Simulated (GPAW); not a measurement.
# ScSi2 (P6/mmm) in GPAW: settings compared, part 2 of 2

GPAW 26.7.0. Earlier steps stand in the parts before.

### 5 Single point, r2SCAN+D4

The input, run.py:

```python
from ase import Atoms
from ase.calculators.mixing import SumCalculator
from ase.dft.bandgap import bandgap
from ase.io import write
from ase.units import GPa
from dftd4.ase import DFTD4
from gpaw import GPAW, PW

atoms = Atoms(['Sc', 'Si', 'Si'],
              cell=[[3.66, 0.0, 0.0],
                    [-1.83, 3.1696529779, 0.0],
                    [0.0, 0.0, 3.87]],
              scaled_positions=[[0.0, 0.0, 0.0],
                                [0.6666666667, 0.3333333333, 0.5],
                                [0.3333333333, 0.6666666667, 0.5]],
              pbc=True)

calc = GPAW(mode=PW(600),
            xc='MGGA_X_R2SCAN+MGGA_C_R2SCAN',
            kpts={'size': (8, 8, 7), 'gamma': True},
            occupations={'name': 'fermi-dirac', 'width': 0.1},
            nbands=21,
            convergence={'density': 1e-05, 'energy': 1e-05},
            maxiter=150,
            txt='gpaw.txt')
atoms.calc = SumCalculator([calc, DFTD4(method='r2scan')])
energy = atoms.get_potential_energy()
forces = atoms.get_forces()
stress = atoms.get_stress()
calc.write('gs.gpw')
write('result.traj', atoms)
print(f'Energy: {energy:.6f} eV')
print('Forces (eV/A):')
print(forces.round(4))
print('Stress (GPa):', (stress / GPa).round(3))
print('Fermi level:', round(calc.get_fermi_level(), 4), 'eV')
print(f'Gap: {bandgap(calc)[0]:.4f} eV, direct: {bandgap(calc, direct=True)[0]:.4f} eV')
```

Potentials or basis: GPAW PAW data sets (gpaw-data 1.2.1), pw.

Command:

```sh
> OMP_NUM_THREADS=1 python run.py
```

gpaw.txt:

```text
__  _  _
 | _ |_)|_||  |
 |__||  | ||/\| - 26.7.0

Input parameters:
  mode=PW(ecut=600.0),
  convergence={'density': 1e-05, 'energy': 1e-05},
  kpts=MonkhorstPack(size=(8, 8, 7), gamma=True),
  maxiter=150,
  nbands=21,
  occupations=Occupations(name='fermi-dirac', width=0.1),
  xc=XC(name='MGGA_X_R2SCAN+MGGA_C_R2SCAN')

Diagonalizing LCAO Hamiltonian
Converting LCAO to pw mode

        Si  Si

       Sc

Atoms  # Å, Bohr magnetons
|   | symbol |         x |        y |        z |    initial magnetic moments |
|---|--------|-----------|----------|----------|-----------------------------|
| 0 |     Sc |  0.000000 | 0.000000 | 0.000000 | ( 0.0000,  0.0000,  0.0000) |
| 1 |     Si |  1.830000 | 1.056551 | 1.935000 | ( 0.0000,  0.0000,  0.0000) |
| 2 |     Si | -0.000000 | 2.113102 | 1.935000 | ( 0.0000,  0.0000,  0.0000) |

Unit cell  # Å
| periodic |         x |        y |        z |  lengths |     angles |
|----------|-----------|----------|----------|----------|------------|
|      yes |  3.660000 | 0.000000 | 0.000000 | 3.660000 |  90.000000 |
|      yes | -1.830000 | 3.169653 | 0.000000 | 3.660000 |  90.000000 |
|      yes |  0.000000 | 0.000000 | 3.870000 | 3.870000 | 120.000000 |

Number of symmetries: 24
Symmetry operations  # r_c * U_cc + t_c -> r_c
|    | kind |            matrix            |
|----|------|------------------------------|
|  0 |  σ   |  1, 1, 0,  0,-1, 0,  0, 0, 1 |
|  1 |  C2  |  1, 1, 0,  0,-1, 0,  0, 0,-1 |
|  2 |  C6  |  1, 1, 0, -1, 0, 0,  0, 0, 1 |
|  3 |  S6  |  1, 1, 0, -1, 0, 0,  0, 0,-1 |
|  4 |  E   |  1, 0, 0,  0, 1, 0,  0, 0, 1 |
|  5 |  σ   |  1, 0, 0,  0, 1, 0,  0, 0,-1 |
|  6 |  σ   |  1, 0, 0, -1,-1, 0,  0, 0, 1 |
|  7 |  C2  |  1, 0, 0, -1,-1, 0,  0, 0,-1 |
|  8 |  σ   |  0, 1, 0,  1, 0, 0,  0, 0, 1 |
|  9 |  C2  |  0, 1, 0,  1, 0, 0,  0, 0,-1 |
| 10 |  C3  |  0, 1, 0, -1,-1, 0,  0, 0, 1 |
| 11 |  S3  |  0, 1, 0, -1,-1, 0,  0, 0,-1 |
| 12 |  C6  |  0,-1, 0,  1, 1, 0,  0, 0, 1 |
| 13 |  S6  |  0,-1, 0,  1, 1, 0,  0, 0,-1 |
| 14 |  σ   |  0,-1, 0, -1, 0, 0,  0, 0, 1 |
| 15 |  C2  |  0,-1, 0, -1, 0, 0,  0, 0,-1 |
| 16 |  σ   | -1, 0, 0,  1, 1, 0,  0, 0, 1 |
| 17 |  C2  | -1, 0, 0,  1, 1, 0,  0, 0,-1 |
| 18 |  C2  | -1, 0, 0,  0,-1, 0,  0, 0, 1 |
| 19 |  i   | -1, 0, 0,  0,-1, 0,  0, 0,-1 |
| 20 |  C3  | -1,-1, 0,  1, 0, 0,  0, 0, 1 |
| 21 |  S3  | -1,-1, 0,  1, 0, 0,  0, 0,-1 |
| 22 |  σ   | -1,-1, 0,  0, 1, 0,  0, 0, 1 |
| 23 |  C2  | -1,-1, 0,  0, 1, 0,  0, 0,-1 |

BZ-sampling:
  Number of BZ points: 448
  Number of IBZ points: 40

  Monkhorst-Pack size: [8, 8, 7]
  Monkhorst-Pack shift: [0.0625, 0.0625, 0.0]

K-points  # in reciprocal-cell coordinates
|     |                                coordinates |     weight |
|-----|--------------------------------------------|------------|
|   0 | (  0.00000000,   0.00000000,   0.00000000) | 0.00223214 |
|   1 | (  0.00000000,   0.00000000,   0.14285714) | 0.00446429 |
[... 80 lines left out ...]
    |    d |        |       0.000 |    1.058 |

    Using partial waves for Si as LCAO basis

Reference energy: -36561.571621  # eV

eigensolver:
  PPCG
  Converge bands: occupied
  niter=2

density mixing:
  MSR1-Mixer
  Pratt-step length: 0.05
  Maximum mixing coefficient: 0.75
  Old densities: 10
  SVD Regularization: 0.005
  Good broyden scale: 1.0
  Trust region scale: 1.0
  Backstep threshold: 4.0
  History deletion threshold: 6.0
  Fourier metric: weight=20.0, sigma=0.015

occupation numbers:
  Fermi-Dirac:
    width: 0.1000  # eV

poisson solver:
  ecut: 4800.0  # eV

xc functional:
  name: MGGA_X_R2SCAN+MGGA_C_R2SCAN with 2 nearest neighbor stencil

convergence criteria:
- Maximum integral of absolute [dens]ity change: 1e-05 electrons / valence electron
- Maximum [total energy] change in last 3 cyles: 1e-05 eV / valence electron
- Maximum integral of absolute [eigenst]ate change: 4e-08 eV^2 / valence electron
maximum number of iterations: 150

SCF iterations
|iter     | |      energy | eigst |  dens |
|---------|-|-------------|-------|-------|
|iter:   1| |  -30.476319 | +0.66 |       |
|iter:   2| |  -27.250920 | -0.96 | -1.19 |
|iter:   3| |  -30.035046 | -0.08 | -1.17 |
|iter:   4| |  -26.975406 | -0.59 | -0.74 |
|iter:   5| |  -27.060565 | -1.93 | -1.66 |
|iter:   6| |  -27.060731 | -3.04 | -2.31 |
|iter:   7| |  -27.060430 | -4.27 | -2.74 |
|iter:   8| |  -27.060443 | -4.98 | -3.28 |
|iter:   9| |  -27.060445c| -6.25 | -3.75 |
|iter:  10| |  -27.060445c| -7.20 | -4.23 |
|iter:  11| |  -27.060445c| -7.59c| -5.09c|

Converged in 11 steps
Energy contributions relative to reference atoms: (reference = -36561.571621)

Energy contributions:
  Kinetic:          31.517478
  Coulomb:         -21.774315
  Zero:              0.121609
  External:          0.000000
  Xc:              -36.901168
  Entropy:          -0.048098
  Spinorbit:         0.000000
  ----------------------------
  Free energy:     -27.084494
  Extrapolated:    -27.060445

dipole moment: (-4.892730, -8.474457, -10.346921)  # |e|*Ang

Fermi level: 10.000
Eigenvalues  # (at kpt = [0.000, 0.000, 0.000])
| band index |      eig [eV] | occ [0-2] |
|------------|---------------|-----------|
|          0 |       -41.862 |     2.000 |
|          1 |       -19.587 |     2.000 |
|          2 |       -19.510 |     2.000 |
|          3 |       -19.510 |     2.000 |
|          4 |        -4.720 |     2.000 |
|          5 |         6.027 |     2.000 |
[... 9 lines left out ...]
|         15 |        12.831 |     0.000 |
|         16 |        14.450 |     0.000 |
|        ... |               |           |
|         20 |        27.013 |     0.000 |

No gap
No difference between direct/indirect transitions

Forces  # eV/Ang
|       x |        y |       z |
|---------|----------|---------|
| 0.00000 | -0.00000 | 0.00000 |  # Sc   0
| 0.00000 |  0.00000 | 0.00000 |  # Si   1
| 0.00000 | -0.00000 | 0.00000 |  # Si   2

Stress tensor  # eV/Ang^3
|         x |         y |         z |
|-----------|-----------|-----------|
| -0.231547 |  0.000000 |  0.000000 |
|  0.000000 | -0.231547 |  0.000000 |
|  0.000000 |  0.000000 | -0.006467 |

# Writing to gs.gpw (mode='')
```

Results:

```
Free energy                : -27.5418 eV
Pressure                   : 23.6 GPa
Band gap on the k mesh     : none (metal or under the smearing width)
Dispersion energy per atom : -0.152 eV
```

Caveat: so large a pressure means that the cell lies far from this level's equilibrium, or that cutoff or potentials fall short; the potentials were made for another functional, which shifts forces and pressure; pairwise dispersion overbinds metals, which lowers pressure and volume.

### 6 Overview

```tsv
task	level	potentials or basis	cell	smearing	optimizer	fmax	max steps	convergence	gap on the mesh (eV)	pressure (GPa)
single point	PBE	GPAW PAW data sets (gpaw-data 1.2.1), pw	as given	gaussian 0.02 eV	-	-	-	-	none	25.6
single point	PBE	GPAW PAW data sets (gpaw-data 1.2.1), pw	as given	gaussian 0.1 eV	-	-	-	-	none	25.5
relaxation of cell and atoms	PBEsol+D4	PAW data sets generated in the run's folder for this functional, pw	relaxed	gaussian 0.05 eV	BFGS	0.02 eV/Å	100	density=1e-05 forces=0.0001	none	0.0
single point	r2SCAN+D4	GPAW PAW data sets (gpaw-data 1.2.1), pw	as given	fermi-dirac 0.1 eV	-	-	-	-	none	23.6
```

Alike in all rows: no spin polarisation; k mesh 8 × 8 × 7; cutoff (eV) 600.

Caveats: so large a pressure means that the cell lies far from this level's equilibrium, or that cutoff or potentials fall short (some runs); pairwise dispersion overbinds metals, which lowers pressure and volume (some runs); the real-space grid changes only in steps as the cell moves (some runs); the potentials were made for another functional, which shifts forces and pressure (some runs).

Total energies depend on the potentials used, so only differences within one code and one set of settings carry meaning.
